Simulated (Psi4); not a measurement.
# H2Se (hydrogen selenide): a chain of runs

Aim: a structure relaxation (B97-3c/def2-mTZVP), then the harmonic vibrations of H2Se (hydrogen selenide). 

Program for the calculation: Psi4 1.11.

**Measured values to compare with.**

NIST CCCBDB quotes, for the gas: dipole moment 0.63 D.

The runs below are set against these values where they give the same quantity.

### Step 1. Starting point

H2Se has 3 atoms, charge 0, and is taken as a singlet. SMILES: `[SeH2]`. The shape comes from GFN2-xTB, which is rough for such elements, and wasn't checked as a minimum. The run starts from this shape.

Bond lengths: Se1–H2 1.438 Å, Se1–H3 1.438 Å. Angles: H2–Se1–H3 91.2°.

### Step 2. A geometry optimisation at B97-3c/def2-mTZVP (density fitting) (run 1)

input.in

```
memory 1600 mb

molecule {
  0 1
  Se
  H 1 1.438436
  H 1 1.438444 2 91.15723
}

set {
  geom_maxiter 60
}

result, w = opt('b97-3c', return_wfn=True)
print_variables()
```

Started as:

```console
psi4 -i input.in -o input.out -n 1
```

input.out:

```text
[...]
  Running in cs symmetry.
[...]
  Nuclear repulsion =   25.273569193255700
[...]
  Multiplicity = 1
[...]
  Nalpha       = 18
  Nbeta        = 18
[...]
    Number of basis functions: 42
[...]
   @DF-RKS iter   1: -2402.70761673545758   -1.52834e+00   6.77344e-02 DIIS/ADIIS
[...]
   @DF-RKS iter   7: -2403.60400735589428   -9.09495e-13   2.95226e-09 DIIS
[...]
    Orbital Energies [Eh]
    ---------------------
    Doubly Occupied:
       1Ap  -451.958459     2Ap   -57.521210     3Ap   -51.708968
       4Ap   -51.707761     1App  -51.704605     5Ap    -7.585237
       6Ap    -5.583963     7Ap    -5.580193     2App   -5.568945
       8Ap    -2.026322     9Ap    -2.025484     3App   -2.016853
       4App   -2.014116    10Ap    -2.012379    11Ap    -0.657764
      12Ap    -0.385719    13Ap    -0.324905     5App   -0.214171
[...]
  @DF-RKS Final Energy: -2403.60400735589428
   => Energetics <=
    Nuclear Repulsion Energy =             24.7168974867823685
    One-Electron Energy =               -3395.1954175162381944
    Two-Electron Energy =                1055.6795733839981040
    DFT Exchange-Correlation Energy =     -88.7984738579704356
    Empirical Dispersion Energy =          -0.0065868524661772
    VV10 Nonlocal Energy =                  0.0000000000000000
    Total Energy =                      -2403.6040073558942822
[...]
 Multipole Moments:
 ------------------------------------------------------------------------------------
     Multipole            Electronic (a.u.)      Nuclear  (a.u.)        Total (a.u.)
 ------------------------------------------------------------------------------------
 L = 1.  Multiply by 2.5417464519 to convert [e a0] to [Debye]
 Dipole X            :          1.2934335           -1.5485523           -0.2551188
 Dipole Y            :          1.2755933           -1.5271935           -0.2516002
 Dipole Z            :          0.0000000            0.0000000            0.0000000
 Magnitude           :                                                    0.3583131
[...]
  -Total Gradient:
     Atom            X                  Y                   Z
    ------   -----------------  -----------------  -----------------
       1        0.000126538528     0.000124875932     0.000000000000
       2        0.000000107419    -0.000089413592     0.000000000000
       3       -0.000089320688     0.000001348190     0.000000000000
[...]
    Final optimized geometry and variables:
    Molecular point group: cs
    Full point group: Cs
    Geometry (in Angstrom), charge = 0, multiplicity = 1:
    SE
    H             1    1.470883
    H             1    1.470883      2   90.795746
  Variable Map:
  ----------------------------------------------------------------------------
  "B973C DISPERSION CORRECTION ENERGY" =>      -0.002316151866
  "CURRENT ENERGY"                     =>   -2403.604007355894
  "CURRENT REFERENCE ENERGY"           =>   -2403.604007355894
  "DD SOLVATION ENERGY"                =>       0.000000000000
  "DFT FUNCTIONAL TOTAL ENERGY"        =>   -2403.597420503428
[...]
```

Standard output:

```text
Optimizer: Optimization complete!
```

It took 5.7 s on 1 thread of Intel Xeon 6975P-C (Granite Rapids), shared host; peak memory 0.32 GiB.

Steps, from the record of the run:

```
step  energy from the first frame kept (eV)  largest force (eV/Å)
   0                                 0.0000                0.9750
   1                                -0.0215                0.0732
   2                                -0.0218                0.0091
```

After the run. Bond lengths: Se1–H2 1.471 Å, Se1–H3 1.471 Å. Angles: H2–Se1–H3 90.8°.

### Step 3. Vibrational wavenumbers at B97-3c/def2-mTZVP (density fitting) (run 2)

job.inp

```
memory 1600 MB

molecule geom {
  0 1
  Se     0.550409    -0.269760     0.275060
  H      0.033548     1.100507     0.138242
  H     -0.623053    -0.804924    -0.432104
  units angstrom
}

set globals {
  t 400.0
  rotational_symmetry_number 2
}

E, wfn = frequency("b97-3c", return_wfn=True)
```

Started as:

```console
psi4 -i job.inp -o job.out -n 1
```

job.out, cut to the lines that bear on the results:

```text
[...]
  Running in cs symmetry.
[...]
  Nuclear repulsion =   24.716905418723044
[...]
  Multiplicity = 1
[...]
  Nalpha       = 18
  Nbeta        = 18
[...]
    Number of basis functions: 42
[...]
   @DF-RKS iter   1: -2402.70413914663186   -1.55613e+00   6.77669e-02 ADIIS/DIIS
[...]
  Running in c1 symmetry.
[...]
   @DF-RKS iter   9: -2403.60400735729127   -4.95675e-11   9.10034e-09 DIIS
[...]
    Orbital Energies [Eh]
    ---------------------
    Doubly Occupied:
       1A   -451.958459     2A    -57.521210     3A    -51.708968
       4A    -51.707761     5A    -51.704605     6A     -7.585237
       7A     -5.583963     8A     -5.580193     9A     -5.568945
      10A     -2.026322    11A     -2.025484    12A     -2.016853
      13A     -2.014116    14A     -2.012379    15A     -0.657764
      16A     -0.385719    17A     -0.324905    18A     -0.214171
[...]
  @DF-RKS Final Energy: -2403.60400735729127
   => Energetics <=
    Nuclear Repulsion Energy =             24.7168853818017276
    One-Electron Energy =               -3395.1953971337843541
    Two-Electron Energy =                1055.6795649668542865
    DFT Exchange-Correlation Energy =     -88.7984737310273289
    Empirical Dispersion Energy =          -0.0065868411356858
    VV10 Nonlocal Energy =                  0.0000000000000000
    Total Energy =                      -2403.6040073572912661
[...]
 Multipole Moments:
[...]
  -Total Gradient:
     Atom            X                  Y                   Z
    ------   -----------------  -----------------  -----------------
       1        0.000162548944    -0.000072405211     0.000000000272
       2       -0.000031398949     0.000084074505    -0.000000114029
       3       -0.000083244347    -0.000032959007     0.000000113756
[...]
  ==> Harmonic Vibrational Analysis <==
[...]
  Freq [cm^-1]                1074.7158           2333.9550           2354.9471
[...]
  IR activ [km/mol]             2.1828             18.3645             20.2983
[...]
  Total E_0, Enthalpy at 0 [K]                                                        -2403.59087687 [Eh]
[...]
  Total H, Enthalpy at  400.00 [K]                                                    -2403.58570055 [Eh]
[...]
  Total G, Gibbs energy at  400.00 [K]                                                -2403.62067650 [Eh]
[...]
```

It took 16 s on 1 thread of Intel Xeon 6975P-C (Granite Rapids), shared host; peak memory 0.35 GiB.

### Step 4. Outcome

```
                                                                        quantity             value
                               run 1, B97-3c/def2-mTZVP: total energy at the end    -2403.60401 Eh
                                         run 1, B97-3c/def2-mTZVP: dipole moment            0.91 D
                                           run 1, B97-3c/def2-mTZVP: HOMO energy          -5.83 eV
                                           run 1, B97-3c/def2-mTZVP: LUMO energy          -0.87 eV
                                         run 1, B97-3c/def2-mTZVP: HOMO–LUMO gap           4.96 eV
                            run 2, B97-3c/def2-mTZVP: lowest harmonic wavenumber         1075 cm⁻¹
                           run 2, B97-3c/def2-mTZVP: highest harmonic wavenumber         2355 cm⁻¹
                                     run 2, B97-3c/def2-mTZVP: zero-point energy       34.5 kJ/mol
run 2, B97-3c/def2-mTZVP: ideal-gas entropy at 400 K (symmetry number 2 as used)  54.9 cal/(mol K)
```

The optimisation (run 1, B97-3c/def2-mTZVP) took 3 steps and changed the energy by -0.022 eV. All 3 modes (run 2, B97-3c/def2-mTZVP) are real, so the shape is a minimum at this level. The measured dipole moment is 0.63 D (NIST CCCBDB); the computed value is 0.28 D (45 %) too high.
